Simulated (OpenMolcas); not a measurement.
# Tc³⁺ among point charges: CASSCF and CASPT2 levels and susceptibility

Aim: the splitting of the states of Tc³⁺ in the field of 6 point charges, its lowest levels with spin-orbit coupling and its magnetic susceptibility.

Program: OpenMolcas 26.06. Level of theory: state-averaged CASSCF and CASPT2, spin-orbit coupling by RASSI with atomic mean-field integrals. These are calculated values, not measurements, unless marked.

### 1 What is computed

| Item | Value |
| --- | --- |
| Species | Tc³⁺ (technetium, Z = 43, 40 electrons) |
| Basis | ANO-RCC-VTZP [7s6p4d2f1g], 68 functions |
| Scalar Hamiltonian | DKH2, point nucleus |
| Inactive shells | 1s 2s 2p 3s 3p 3d 4s 4p |
| Active space | 4 electrons in 5 orbitals (4d) |
| Some configurations of this space | 4d4 |
| Orbitals | optimised for each spin and parity, averaged over all roots |

The outer shells:

4d4
```
4d [↑ ][↑ ][↑ ][↑ ][  ]
```

The ion sits among 6 point charges of -1.7 e arranged as an octahedron (Oh), 2.01 Å from the ion.

Each step is its own input file, run in one work folder so that later steps find the files of earlier ones. Labels, J, g values, rates, χT and fits are worked out afterwards by a script from the matrices that RASSI stores. The input lists half of the charges; inversion (Group=XYZ) makes the rest.

### 2 One- and two-electron integrals

a.inp

```
&GATEWAY
Coord
1

Tc 0.0 0.0 0.0
Basis=ANO-RCC-VTZP
Group=XYZ
NoMove
AngMom=0.0 0.0 0.0
AMFI
XField
3 Angstrom 0
2.010000 0.000000 0.000000 -1.700000
0.000000 2.010000 0.000000 -1.700000
0.000000 0.000000 2.010000 -1.700000
&SEWARD
```

Launch:

```console
OMP_NUM_THREADS=1 MOLCAS_MEM=1689 MOLCAS_PROJECT=a pymolcas a.inp > a.log
```

The log of the run:

```text
Basis set label: TC.ANO-RCC...7S6P4D2F1G.

      Electronic valence basis set:
      ------------------
      Associated Effective Charge  43.000000 au
      Associated Actual Charge     43.000000 au
      Nuclear Model: Point charge

      Shell  nPrim  nBasis  Cartesian Spherical Contaminant
         s      21       7        X
         p      18       6        X
         d      13       4                 X
         f       6       2                 X
         g       4       1                 X
                  Relativistic Douglas-Kroll-Hess integrals:
                    - DKH order of Hamiltonian: 2
                    - DKH order of Properties : 0
                  Atomic mean-field integrals
```

### 3 Reference wave functions, quintets of even parity, 5 roots

a.inp

```
&RASSCF
FileOrb=start.orb
Symmetry=1
Spin=5
nActEl=4 0 0
Inactive=9 9
Ras2=5 0
CIRoot=5 5 1
SDav=5
CIMx=300
Iter=120 100
PrWF=0.3
OrbListing=Nothing
MaxOrb=0
>>> COPY $Project.JobIph JOB001
```

start.orb holds the contracted functions of the basis, ordered by shell, or the orbitals of the step before.

The log of the run, cut to the lines that bear on the results:

```text
[...]
      Number of active orbitals                  5
[...]
      Spin quantum number                      2.0
[...]
      Active orbitals                            5   0
[...]
      Number of CSFs                             5
      Number of root(s) required                 5
[...]
      Convergence after  8 iterations
[...]
      Natural orbitals and occupation numbers for root  1
      sym 1:   1.000000   1.000000   0.000000   1.000000   1.000000
      Natural orbitals and occupation numbers for root  2
      sym 1:   1.000000   1.000000   1.000000   1.000000  -0.000000
      Natural orbitals and occupation numbers for root  3
      sym 1:   1.000000   1.000000   1.000000  -0.000000   1.000000
::    RASSCF root number  1 Total energy:  -4288.78675179
::    RASSCF root number  2 Total energy:  -4288.78675179
::    RASSCF root number  3 Total energy:  -4288.74432841
::    RASSCF root number  4 Total energy:  -4288.74432841
::    RASSCF root number  5 Total energy:  -4288.74432841
```

### 4 CASSCF: triplets of even parity, 45 roots

a.inp

```
&RASSCF
FileOrb=start.orb
Symmetry=1
Spin=3
nActEl=4 0 0
Inactive=9 9
Ras2=5 0
CIRoot=45 45 1
SDav=45
CIMx=300
Iter=120 100
PrWF=0.3
OrbListing=Nothing
MaxOrb=0
>>> COPY $Project.JobIph JOB002
```

The log of the run, cut to the lines that bear on the results:

```text
[...]
      Number of active orbitals                  5
[...]
      Spin quantum number                      1.0
[...]
      Active orbitals                            5   0
[...]
      Number of CSFs                            45
      Number of root(s) required                45
[...]
      Convergence after  8 iterations
[...]
      Natural orbitals and occupation numbers for root  1
      sym 1:   1.007685   0.990479   1.907902   0.025869   0.068065
      Natural orbitals and occupation numbers for root  2
      sym 1:   1.914993   0.992621   0.030794   0.056871   1.004721
      Natural orbitals and occupation numbers for root  3
      sym 1:   1.914425   1.009851   0.987441   0.060308   0.027975
::    RASSCF root number  1 Total energy:  -4288.73951984
::    RASSCF root number  2 Total energy:  -4288.73951984
::    RASSCF root number  3 Total energy:  -4288.73951984
[...]
::    RASSCF root number 27 Total energy:  -4288.63768835
::    RASSCF root number 28 Total energy:  -4288.63768835
::    RASSCF root number 29 Total energy:  -4288.63768835
::    RASSCF root number 30 Total energy:  -4288.63360146
```

### 5 CASSCF: singlets of even parity, 50 roots

a.inp

```
&RASSCF
FileOrb=start.orb
Symmetry=1
Spin=1
nActEl=4 0 0
Inactive=9 9
Ras2=5 0
CIRoot=50 50 1
SDav=50
CIMx=300
Iter=120 100
PrWF=0.3
OrbListing=Nothing
MaxOrb=0
>>> COPY $Project.JobIph JOB003
```

The log of the run, cut to the lines that bear on the results:

```text
[...]
      Number of active orbitals                  5
[...]
      Spin quantum number                      0.0
[...]
      Active orbitals                            5   0
[...]
      Number of CSFs                            50
      Number of root(s) required                50
[...]
      Convergence after  8 iterations
[...]
      Natural orbitals and occupation numbers for root  1
      sym 1:   1.831060   1.222958   0.089326   0.807770   0.048886
      Natural orbitals and occupation numbers for root  2
      sym 1:   0.051101   1.766621   0.709130   1.394258   0.078891
      Natural orbitals and occupation numbers for root  3
      sym 1:   1.865845   0.877041   0.034027   1.129369   0.093718
::    RASSCF root number  1 Total energy:  -4288.69871833
::    RASSCF root number  2 Total energy:  -4288.69871833
::    RASSCF root number  3 Total energy:  -4288.69871833
[...]
::    RASSCF root number 27 Total energy:  -4288.59740228
::    RASSCF root number 28 Total energy:  -4288.58584824
::    RASSCF root number 29 Total energy:  -4288.58013102
::    RASSCF root number 30 Total energy:  -4288.58013102
```

### 6 RASSI: spin-orbit coupling between the states

a.inp

```
&RASSI
NrOfJobIphs=3 5 45 50
1 2 3 4 5
1 2 3 4 5 6 7 8 9 10 11 12 13 14 15 16 17 18 19 20 21 22 23 24 25 26 27
28 29 30 31 32 33 34 35 36 37 38 39 40 41 42 43 44 45
1 2 3 4 5 6 7 8 9 10 11 12 13 14 15 16 17 18 19 20 21 22 23 24 25 26 27
28 29 30 31 32 33 34 35 36 37 38 39 40 41 42 43 44 45 46 47 48 49 50
IphNames
JOB001
JOB002
JOB003
EJob
SpinOrbit
DIPRint=1.0
SOCoupling=1000.0
Subsets=2
Property=9
'ANGMOM' 1 'ANGMOM' 2 'ANGMOM' 3 'MLTPL  1' 1 'MLTPL  1' 2 'MLTPL  1' 3
'AMFI' 1 'AMFI' 2 'AMFI' 3
SOProperty=3
'ANGMOM' 1 'ANGMOM' 2 'ANGMOM' 3
```

The log of the run:

```text
SPIN-FREE ENERGIES:
  (Shifted by EMIN (a.u.) =      -4288.7867517912)

 SF State       Relative EMIN(au)   Rel lowest level(eV)    D:o, cm**(-1)      L_eff

     1             0.0000000000        0.0000000000              0.0000         2.0
     2             0.0000000000        0.0000000000              0.0000         2.0
     3             0.0424233815        1.1543990201           9310.8560         2.0
     4             0.0424233815        1.1543990201           9310.8560         2.0
     5             0.0424233815        1.1543990201           9310.8560         2.0
     6             0.0472319505        1.2852468488          10366.2149         4.0
     7             0.0472319505        1.2852468488          10366.2149         4.0
     8             0.0472319505        1.2852468488          10366.2149         4.0
     9             0.0812720317        2.2115246452          17837.1492         4.9
    10             0.0812720317        2.2115246452          17837.1492         4.9
    11             0.0835894313        2.2745843013          18345.7596         3.8
    12             0.0835894313        2.2745843013          18345.7596         3.8
    13             0.0835894313        2.2745843013          18345.7596         3.8
    14             0.0867545539        2.3607116754          19040.4237         3.9
    15             0.0867545539        2.3607116754          19040.4237         3.9
    16             0.0867545539        2.3607116754          19040.4237         3.9
    51             0.0880334584        2.3955124401          19321.1108         4.8
    52             0.0880334584        2.3955124401          19321.1108         4.8
    53             0.0880334584        2.3955124401          19321.1108         4.8
    54             0.0914364262        2.4881119101          20067.9759         5.3
    55             0.0914364262        2.4881119101          20067.9759         5.3
    17             0.0949999973        2.5850816194          20850.0894         3.0
    18             0.0959607835        2.6112259449          21060.9576         4.0
    19             0.1112535894        3.0273643916          24417.3405         3.5
    20             0.1112535894        3.0273643916          24417.3405         3.5
    56             0.1130402241        3.0759811996          24809.4615         4.1
    22             0.1189590967        3.2370419279          26108.5039         4.5
    23             0.1189590967        3.2370419279          26108.5039         4.5
    21             0.1189590967        3.2370419279          26108.5039         4.5
    57             0.1209990390        3.2925515847          26556.2195         5.9
    58             0.1217254642        3.3123186214          26715.6514         5.2
    59             0.1217254642        3.3123186214          26715.6514         5.2
    60             0.1217254642        3.3123186214          26715.6514         5.2
    24             0.1263763737        3.4388763166          27736.4080         4.2
    25             0.1263763737        3.4388763166          27736.4080         4.2
    26             0.1263763737        3.4388763166          27736.4080         4.2
    61             0.1291735390        3.5149910615          28350.3148         5.0
    62             0.1291735390        3.5149910615          28350.3148         5.0
    63             0.1291735390        3.5149910615          28350.3148         5.0
    27             0.1308925665        3.5617681831          28727.5978         3.5
Eigenvalues of complex Hamiltonian:
   -----------------------------------
  (Shifted by EMIN (a.u.) =      -4288.7867517912)

 SO State       Relative EMIN(au)   Rel lowest level(eV)    D:o, cm**(-1)     J-value

     1            -0.0021326920        0.0000000000              0.0000         2.0
     2            -0.0015758097        0.0151535393            122.2215         1.5
     3            -0.0015758097        0.0151535393            122.2215         2.4
     4            -0.0015758097        0.0151535393            122.2215         2.4
     5            -0.0010582173        0.0292379464            235.8199         2.3
     6            -0.0010582173        0.0292379464            235.8199         2.2
     7            -0.0007151939        0.0385720875            311.1049         2.3
     8            -0.0007151939        0.0385720875            311.1049         2.3
     9            -0.0007151939        0.0385720876            311.1049         2.3
    10            -0.0003633468        0.0481463368            388.3264         2.4
    11             0.0396831102        1.1378659442           9177.5078         1.6
    12             0.0396831102        1.1378659442           9177.5078         2.0
    13             0.0396831102        1.1378659442           9177.5078         2.0
    14             0.0397464469        1.1395894247           9191.4086         2.1
    15             0.0397464469        1.1395894247           9191.4086         2.0
    16             0.0397464469        1.1395894247           9191.4086         2.1
    17             0.0397774317        1.1404325629           9198.2089         2.2
    18             0.0427140956        1.2203432583           9842.7322         2.4
    19             0.0427140956        1.2203432583           9842.7322         2.8
    20             0.0427140956        1.2203432584           9842.7322         2.8
    21             0.0427542013        1.2214345921           9851.5344         2.6
    22             0.0427542013        1.2214345921           9851.5344         2.9
    23             0.0431082225        1.2310679994           9929.2330         3.4
    24             0.0445408065        1.2700505937          10243.6489         2.9
    25             0.0445408065        1.2700505937          10243.6489         3.3
    26             0.0445408065        1.2700505937          10243.6489         2.9
    27             0.0455223580        1.2967599715          10459.0745         3.4
    28             0.0455223580        1.2967599720          10459.0745         3.4
    29             0.0455223580        1.2967599717          10459.0745         3.4
    30             0.0475908973        1.3530477937          10913.0664         3.0
    31             0.0475908973        1.3530477940          10913.0664         3.1
    32             0.0475908973        1.3530477934          10913.0664         3.4
    33             0.0479853063        1.3637802103          10999.6292         2.8
    34             0.0479853063        1.3637802100          10999.6292         3.4
    35             0.0785059734        2.1942898697          17698.1414         3.7
    36             0.0785059734        2.1942898695          17698.1414         4.0
    37             0.0785059734        2.1942898695          17698.1414         3.7
    38             0.0791521910        2.2118743459          17839.9697         3.5
    39             0.0803154469        2.2435281515          18095.2749         3.6
    40             0.0803154469        2.2435281515          18095.2749         4.2
    41             0.0803154468        2.2435281514          18095.2749         4.1
Weights of the five most important spin-orbit-free states for each spin-orbit state.

 SO State  Total energy (au)           Spin-free states, spin, and weights
 -------------------------------------------------------------------------------------------------------
    1        -0.002133       1 2.0  0.4784    2 2.0  0.4784    5 2.0  0.0062    3 2.0  0.0062    4 2.0  0.0062
    2        -0.001576       2 2.0  0.9708    5 2.0  0.0111    6 1.0  0.0058    8 1.0  0.0037    7 1.0  0.0024
    3        -0.001576       1 2.0  0.7301    2 2.0  0.2407    4 2.0  0.0067    8 1.0  0.0060    7 1.0  0.0056
    4        -0.001576       1 2.0  0.7261    2 2.0  0.2447    3 2.0  0.0067    6 1.0  0.0057    4 2.0  0.0054
    5        -0.001058       2 2.0  0.4917    1 2.0  0.4917    5 2.0  0.0037    8 1.0  0.0029    7 1.0  0.0027
    6        -0.001058       2 2.0  0.4917    1 2.0  0.4917    6 1.0  0.0035    3 2.0  0.0034    4 2.0  0.0028
    7        -0.000715       2 2.0  0.7423    1 2.0  0.2476    5 2.0  0.0019    7 1.0  0.0013    8 1.0  0.0011
    8        -0.000715       2 2.0  0.7423    1 2.0  0.2476    5 2.0  0.0019    7 1.0  0.0013    8 1.0  0.0011
    9        -0.000715       1 2.0  0.9897    3 2.0  0.0019    4 2.0  0.0019    6 1.0  0.0016    8 1.0  0.0010
   10        -0.000363       1 2.0  0.4986    2 2.0  0.4986   35 1.0  0.0005   36 1.0  0.0005   37 1.0  0.0005
   11         0.039683       5 2.0  0.5955    3 2.0  0.1952    4 2.0  0.1952   12 1.0  0.0026   11 1.0  0.0026
   12         0.039683       4 2.0  0.3967    3 2.0  0.3940    5 2.0  0.1952   13 1.0  0.0026   12 1.0  0.0013
```

These steps took 22 s in all on 1 thread of Arm Neoverse V2, shared host.

States without spin-orbit coupling:

```csv
state,degeneracy,E (cm-1),free-ion L (%)
5E,2,0,D (100)
5T2,3,9311,D (100)
3T1,3,10366,H (47)
3E,2,17837,H (91)
3T1,3,18346,H (44)
3T2,3,19040,F (52)
1T2,3,19321,G (51)
1E,2,20068,I (73)
3A2,1,20850,F (100)
3A1,1,21061,G (100)
3E,2,24417,G (66)
1A1,1,24809,G (41)
3T1,3,26109,H (59)
1A2,1,26556,I (96)
1T2,3,26716,I (61)
3T2,3,27736,H (47)
1T1,3,28350,I (48)
3T1,3,28728,F (37)
1E,2,31632,D (56)
3E,2,32576,D (67)
3T2,3,32716,G (39)
3T2,3,33613,D (66)
3T1,3,35460,P (40)
1T2,3,35596,I (88)
```

With spin-orbit coupling:

| E (cm-1) | Degeneracy | Label | 2S+1 |
| --- | --- | --- | --- |
| 0.0 | 1 | A1 | 5 |
| 122.2 | 3 | T1 | 5 |
| 235.8 | 2 | E | 5 |
| 311.1 | 3 | T2 | 5 |
| 388.3 | 1 | A2 | 5 |
| 9178 | 3 | T2 | 5 |
| 9191 | 3 | T1 | 5 |
| 9198 | 1 | A1 | 5 |
| 9843 | 3 | T1 | 5 |
| 9852 | 2 | E | 5 |
| 9929 | 1 | A1 | 3 |
| 10244 | 3 | T2 | 5 |
| 10459 | 3 | T1 | 3 |
| 10913 | 3 | T2 | 3 |
| 11000 | 2 | E | 3 |
| 17698 | 3 | T2 | 3 |
| 17840 | 1 | A1 | 3 |
| 18095 | 3 | T1 | 3 |
| 18288 | 3 | T1 | 3 |
| 18406 | 2 | E | 3 |
| 18731 | 3 | T2 | 3 |
| 19331 | 3 | T1 | 3 |
| 19423 | 2 | E | 3 |
| 19656 | 3 | T2 | 3 |

The table of states holds 24 of 43 computed; the rest, higher up, is left out.

Powder χT (cm³ K/mol): 0.05 at 2 K, 0.13 at 5 K, 0.27 at 10 K, 0.54 at 20 K, 1.28 at 50 K, 1.97 at 100 K, 2.26 at 150 K, 2.41 at 200 K, 2.49 at 250 K, 2.55 at 300 K.

A ligand-field fit to the states below 45000 cm-1 gives 10Dq = 9707 cm-1, B = 844 cm-1 and C = 3417 cm-1 (C/B = 4.05), with a deviation of 199 cm-1.

Orbitals of the lowest block (energies include the constant potential of the surroundings):

```csv
shell,space,energy (hartree),mean occupation,⟨r²⟩ (bohr²)
1s,inactive,-775.8080,2.000,0.00155
2s,inactive,-112.2485,2.000,0.0262
2p,inactive,-100.1159,6.000,0.0207
3s,inactive,-19.5199,2.000,0.195
3p,inactive,-15.4182,6.000,0.199
3d,inactive,-8.7618,10.000,0.189
4s,inactive,-1.7384,2.000,1.27
4p,inactive,-0.4926,6.000,1.54
4d,RAS2,,4.000,2.75
```

[end of part 1 of 2]
